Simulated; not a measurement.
**CH4BNOS: one molecule under many settings**

Aim: run CH4BNOS under a spread of inputs, and see what each costs and gives.

The runs use an electronic-structure code, Gaussian basis; the settings change from run to run.

## (1) The relaxed structure

The structure was relaxed beforehand with PBE0-D4 in a triple-zeta def2 set.

SMILES `BNC(=O)S`, 9 atoms, charge 0, spin multiplicity 1.

Atoms are counted from 1 here; the program's logs count them from 0.

Bond lengths: B1–N2 1.411 Å, B1–H6 1.193 Å, B1–H7 1.187 Å, N2–C3 1.392 Å, N2–H8 1.010 Å, C3–O4 1.194 Å, C3–S5 1.790 Å, S5–H9 1.340 Å. Angles: N2–B1–H6 116.8°, N2–B1–H7 119.5°, H6–B1–H7 123.7°, B1–N2–C3 125.6°, B1–N2–H8 119.8°, C3–N2–H8 114.6°, N2–C3–O4 125.0°, N2–C3–S5 111.3°, O4–C3–S5 123.7°, C3–S5–H9 93.2°.

Geometry (Å):

```xyz
9

B     0.09719   -0.34027   -1.68256
N    -0.34907   -0.35596   -0.34408
C     0.23468    0.33748    0.71283
O     1.19126    1.04579    0.62221
S    -0.63564    0.03415    2.24771
H    -0.52261   -0.99549   -2.46367
H     1.04864    0.30738   -1.97371
H    -1.15687   -0.90643   -0.09124
H     0.18093    0.82715    2.95549
```

## (2) RPA/cc-pVDZ

Options: correlated electrons set to all.

in.yaml

```yaml
crystal:
  periodic: [false, false, false]
  atoms:
    - {symbol: B, position_ang: [0.097186, -0.340266, -1.682558]}
    - {symbol: N, position_ang: [-0.349072, -0.355963, -0.344077]}
    - {symbol: C, position_ang: [0.234678, 0.337483, 0.712831]}
    - {symbol: O, position_ang: [1.191256, 1.045787, 0.622210]}
    - {symbol: S, position_ang: [-0.635637, 0.034145, 2.247714]}
    - {symbol: H, position_ang: [-0.522606, -0.995486, -2.463665]}
    - {symbol: H, position_ang: [1.048638, 0.307382, -1.973708]}
    - {symbol: H, position_ang: [-1.156871, -0.906431, -0.091236]}
    - {symbol: H, position_ang: [0.180928, 0.827148, 2.955489]}
basis:
  gaussian: {orbitals: cc-pVDZ}
hamiltonian: {xc: {name: HF}}
correlation: {method: rpa, electrons: all}
```

Launch:

```sh
$ dft run in.yaml --threads 2 --pin off --events-out ev --progress --plain --max-ram 4352MiB
```

The program printed:

```text
Functional definition: HF
  name "HF"
  cite "Fock, Z. Phys. 61, 126 (1930) doi:10.1007/BF01340294"
  parent pbe
  exchange = exact_x
  correlation = 0
893 factors; integrals over basis functions are off by at most 1.1e-3 eV
mean field evaluation 1: about -16099.1303 eV, gradient 4.1e1 eV
mean field evaluation 2: about -16099.2919 eV, gradient 4.1e1 eV
mean field evaluation 4: about -16103.1090 eV, gradient 4.5e0 eV
mean field evaluation 8: about -16103.1977 eV, gradient 4.9e-1 eV
mean field evaluation 16: about -16103.2002 eV, gradient 1.1e-6 eV
mean field -16103.20022169 eV, -591.7816930059 hartree, gradient 1.1e-6 eV, S^2 0.000000; 0 other end points of the search recorded, 0 dependent functions left out
reference -16103.20022169 eV, -591.7816930059 hartree; 23, 23 occupied and 71, 71 virtual orbitals, 893 factors
Total energy: -16124.74899731 eV, -592.5735959038 hartree
```

Wall time 0.8 s (2 threads of Intel Xeon Platinum 8559C, shared host).

## (3) B3LYP/cc-pVTZ-DK

Set apart from the defaults: atoms shaken by 0.03 Å, D3(BJ) dispersion, the search for lower states set to light.

in.yaml

```yaml
crystal:
  periodic: [false, false, false]
  atoms:
    - {symbol: B, position_ang: [0.140596, -0.288905, -1.704419]}
    - {symbol: N, position_ang: [-0.407379, -0.358105, -0.342324]}
    - {symbol: C, position_ang: [0.176897, 0.281450, 0.654729]}
    - {symbol: O, position_ang: [1.178769, 1.039186, 0.663838]}
    - {symbol: S, position_ang: [-0.620221, -0.005583, 2.257728]}
    - {symbol: H, position_ang: [-0.520961, -1.011563, -2.456552]}
    - {symbol: H, position_ang: [1.035161, 0.351867, -1.921448]}
    - {symbol: H, position_ang: [-1.131324, -0.853834, -0.150924]}
    - {symbol: H, position_ang: [0.227023, 0.785803, 2.919752]}
basis:
  gaussian: {orbitals: cc-pVTZ-DK}
hamiltonian: {xc: {name: B3LYP}, dispersion: d3bj}
scf: {lower_state_search: light}
output: {forces: true}
```

Same command.

The program printed:

```text
Functional definition: B3LYP
  name "B3LYP"
  cite "Stephens, Devlin, Chabalowski & Frisch, J. Phys. Chem. 98, 11623 (1994) doi:10.1021/j100096a001"
  cite "Becke, Phys. Rev. A 38, 3098 (1988) doi:10.1103/PhysRevA.38.3098"
  cite "Lee, Yang & Parr, Phys. Rev. B 37, 785 (1988) doi:10.1103/PhysRevB.37.785"
  cite "Vosko, Wilk & Nusair, Can. J. Phys. 58, 1200 (1980) doi:10.1139/p80-159"
  parameter a0 = 0.2
  parameter ax = 0.72
  parameter ac = 0.81
  exchange = (1 - a0 - ax)*slater_x + ax*b88_x + a0*exact_x
  correlation = (1 - ac)*vwn_rpa_c + ac*lyp_c
1249 factors; their error is unknown
mean field evaluation 1: about -16178.6606 eV, gradient 6.7e1 eV
mean field evaluation 2: about -16148.1434 eV, gradient 1.4e2 eV
mean field evaluation 4: about -16186.3616 eV, gradient 1.3e1 eV
mean field evaluation 8: about -16186.6473 eV, gradient 7.1e-2 eV
mean field evaluation 16: about -16186.6422 eV, gradient 1.5e-4 eV
mean field -16186.64219378 eV, -594.8481289213 hartree, gradient 3.6e-5 eV, S^2 0.000000; 0 other end points of the search recorded, 0 dependent functions left out
the calculation of the forces begins
reference -16186.64244612 eV, -594.8481381945 hartree; 23, 23 occupied and 187, 187 virtual orbitals, 1249 factors
Total energy: -16186.98015657 eV, -594.8605488246 hartree
Relativity: scalar
Atom 0 at     0.140596    -0.288905    -1.704419 Å, force    -2.943124    -2.035444     0.946726 eV/Å
Atom 1 at    -0.407379    -0.358105    -0.342324 Å, force     6.079171     3.440605    -4.704900 eV/Å
Atom 2 at     0.176897     0.281450     0.654729 Å, force     3.529527     3.419212     3.407447 eV/Å
Atom 3 at     1.178769     1.039186     0.663838 Å, force    -2.650921    -2.203094    -0.987729 eV/Å
Atom 4 at    -0.620221    -0.005583     2.257728 Å, force    -0.491992    -0.365295    -0.004288 eV/Å
Atom 5 at    -0.520961    -1.011563    -2.456552 Å, force     0.775387     0.732882     0.274836 eV/Å
Atom 6 at     1.035161     0.351867    -1.921448 Å, force     1.266711     0.859664    -0.395869 eV/Å
Atom 7 at    -1.131324    -0.853834    -0.150924 Å, force    -5.699445    -3.951245     1.457600 eV/Å
Atom 8 at     0.227023     0.785803     2.919752 Å, force     0.134687     0.102715     0.006178 eV/Å
Dipole moment:    -0.393530    -0.306667    -0.064178 e Å
```

Wall time 3.1 s (2 threads of Intel Xeon Platinum 8559C, shared host); peak memory 0.54 GiB.

Largest force 8.422 eV/Å, dipole 2.42 D.

## (4) wB97M-V/def2-TZVPP

Set apart from the defaults: atoms shaken by 0.08 Å, the search for lower states set to light.

in.yaml

```yaml
crystal:
  periodic: [false, false, false]
  atoms:
    - {symbol: B, position_ang: [0.112228, -0.232239, -1.690648]}
    - {symbol: N, position_ang: [-0.394811, -0.375096, -0.320521]}
    - {symbol: C, position_ang: [0.264892, 0.308863, 0.941013]}
    - {symbol: O, position_ang: [1.088107, 1.127355, 0.639979]}
    - {symbol: S, position_ang: [-0.607723, 0.005389, 2.183130]}
    - {symbol: H, position_ang: [-0.477346, -1.073343, -2.615561]}
    - {symbol: H, position_ang: [1.157688, 0.242789, -1.993027]}
    - {symbol: H, position_ang: [-1.254871, -0.856737, -0.026851]}
    - {symbol: H, position_ang: [0.117670, 0.767700, 2.932707]}
basis:
  gaussian: {orbitals: def2-TZVPP}
hamiltonian: {xc: {name: wB97M-V}}
scf: {lower_state_search: light}
```

The command is unchanged.

The program printed:

```text
Functional definition: wB97M-V
  name "wB97M-V"
  cite "Mardirossian & Head-Gordon, J. Chem. Phys. 144, 214110 (2016) doi:10.1063/1.4952647"
  cite "Becke, J. Chem. Phys. 107, 8554 (1997) doi:10.1063/1.475007"
  cite "Vydrov & Van Voorhis, J. Chem. Phys. 133, 244103 (2010) doi:10.1063/1.3521275"
  # Of w^i u^j: cxij and so on, Table III.
  parameter omega = 0.3/bohr
  parameter cx = 0.15
  parameter cx01 = 1.007
  parameter cx10 = 0.259
  parameter css00 = 0.443
  parameter css04 = -1.437
  parameter css10 = -4.535
  parameter css20 = -3.390
  parameter css43 = 4.278
  parameter cos00 = 1.000
  parameter cos10 = 1.358
  parameter cos20 = 2.924
  parameter cos21 = -8.812
  parameter cos60 = -1.390
  parameter cos61 = 9.142
  parameter b = 6.0
  parameter c = 0.01
  gx(w, u) = 1 - cx + cx01*u + cx10*w
  gss(w, u) = css00 + css04*u^4 + css10*w + css20*w^2 + css43*w^4*u^3
  gos(w, u) = cos00 + cos10*w + (cos20 + cos21*u)*w^2 + (cos60 + cos61*u)*w^6
  exchange = spin_sum(e_x_unif_sr(omega)*gx(b97_w, b97_u_x)) + cx*exact_x_sr(omega) + exact_x_lr(omega)
  correlation = spin_sum(e_c_pw_mod_same_spin*gss(b97_w, b97_u_same))
      + integral(e_c_pw_mod_opposite_spin*gos(b97_w_opposite, b97_u_opposite)) + vv10(b, c)
1182 factors; their error is unknown
271 factors; integrals over basis functions are off by at most 1.3e-5 eV
mean field evaluation 1: about -16143.0744 eV, gradient 5.9e1 eV
mean field evaluation 2: about -16139.5112 eV, gradient 7.7e1 eV
mean field evaluation 4: about -16149.7975 eV, gradient 5.2e0 eV
mean field evaluation 8: about -16149.8578 eV, gradient 1.1e-1 eV
mean field evaluation 16: about -16149.8617 eV, gradient 1.8e-4 eV
mean field -16149.86169724 eV, -593.4964706043 hartree, gradient 2.5e-5 eV, S^2 0.000000; 0 other end points of the search recorded, 0 dependent functions left out
reference -16149.86174756 eV, -593.4964724533 hartree; 23, 23 occupied and 199, 199 virtual orbitals, 1182 factors
Total energy: -16149.86174756 eV, -593.4964724533 hartree
```

Run time: 5.5 s. Hardware: 2 threads of Intel Xeon Platinum 8559C, shared host; peak memory 0.53 GiB.

## (5) B3LYP/def2-TZVPD

Set apart from the defaults: coordinates scaled by 0.92.

in.yaml

```yaml
crystal:
  periodic: [false, false, false]
  atoms:
    - {symbol: B, position_ang: [0.089411, -0.313045, -1.547954]}
    - {symbol: N, position_ang: [-0.321146, -0.327486, -0.316551]}
    - {symbol: C, position_ang: [0.215904, 0.310485, 0.655804]}
    - {symbol: O, position_ang: [1.095956, 0.962124, 0.572433]}
    - {symbol: S, position_ang: [-0.584786, 0.031413, 2.067897]}
    - {symbol: H, position_ang: [-0.480798, -0.915847, -2.266572]}
    - {symbol: H, position_ang: [0.964747, 0.282792, -1.815811]}
    - {symbol: H, position_ang: [-1.064321, -0.833916, -0.083937]}
    - {symbol: H, position_ang: [0.166454, 0.760976, 2.719050]}
basis:
  gaussian: {orbitals: def2-TZVPD}
hamiltonian: {xc: {name: B3LYP}}
output: {forces: true}
```

Same command.

The program printed:

```text
Functional definition: B3LYP
  name "B3LYP"
  cite "Stephens, Devlin, Chabalowski & Frisch, J. Phys. Chem. 98, 11623 (1994) doi:10.1021/j100096a001"
  cite "Becke, Phys. Rev. A 38, 3098 (1988) doi:10.1103/PhysRevA.38.3098"
  cite "Lee, Yang & Parr, Phys. Rev. B 37, 785 (1988) doi:10.1103/PhysRevB.37.785"
  cite "Vosko, Wilk & Nusair, Can. J. Phys. 58, 1200 (1980) doi:10.1139/p80-159"
  parameter a0 = 0.2
  parameter ax = 0.72
  parameter ac = 0.81
  exchange = (1 - a0 - ax)*slater_x + ax*b88_x + a0*exact_x
  correlation = (1 - ac)*vwn_rpa_c + ac*lyp_c
1202 factors; their error is unknown
mean field evaluation 1: about -16141.2852 eV, gradient 7.8e1 eV
mean field evaluation 2: about -16100.1654 eV, gradient 1.5e2 eV
mean field evaluation 4: about -16152.1144 eV, gradient 1.7e1 eV
mean field evaluation 8: about -16152.6119 eV, gradient 6.9e-2 eV
mean field evaluation 16: about -16152.6362 eV, gradient 1.8e-4 eV
mean field -16152.63617450 eV, -593.5984307628 hartree, gradient 2.5e-5 eV, S^2 0.000000; 0 other end points of the search recorded, 0 dependent functions left out
the calculation of the forces begins
reference -16152.63647281 eV, -593.5984417256 hartree; 23, 23 occupied and 210, 210 virtual orbitals, 1202 factors
Total energy: -16152.63647281 eV, -593.5984417256 hartree
Atom 0 at     0.089411    -0.313045    -1.547954 Å, force     0.910789    -0.142215    -3.471407 eV/Å
Atom 1 at    -0.321146    -0.327486    -0.316551 Å, force    -1.210747    -1.169245    -1.095236 eV/Å
Atom 2 at     0.215904     0.310485     0.655804 Å, force    -5.270239    -3.467921     2.327943 eV/Å
Atom 3 at     1.095956     0.962124     0.572433 Å, force    10.992033     8.168955    -0.906472 eV/Å
Atom 4 at    -0.584786     0.031413     2.067897 Å, force    -4.620888    -2.877756     2.792995 eV/Å
Atom 5 at    -0.480798    -0.915847    -2.266572 Å, force    -1.369389    -1.511949    -1.993398 eV/Å
Atom 6 at     0.964747     0.282792    -1.815811 Å, force     2.277467     1.512452    -0.856364 eV/Å
Atom 7 at    -1.064321    -0.833916    -0.083937 Å, force    -3.853234    -2.679801     0.980342 eV/Å
Atom 8 at     0.166454     0.760976     2.719050 Å, force     2.144207     2.167480     2.221597 eV/Å
Dipole moment:    -0.366829    -0.234196     0.185341 e Å
```

It took 4.2 s on 2 threads of Intel Xeon Platinum 8559C, shared host; peak memory 0.62 GiB.

Largest force 13.725 eV/Å, dipole 2.27 D.

(Continued in part 2 of 2.)
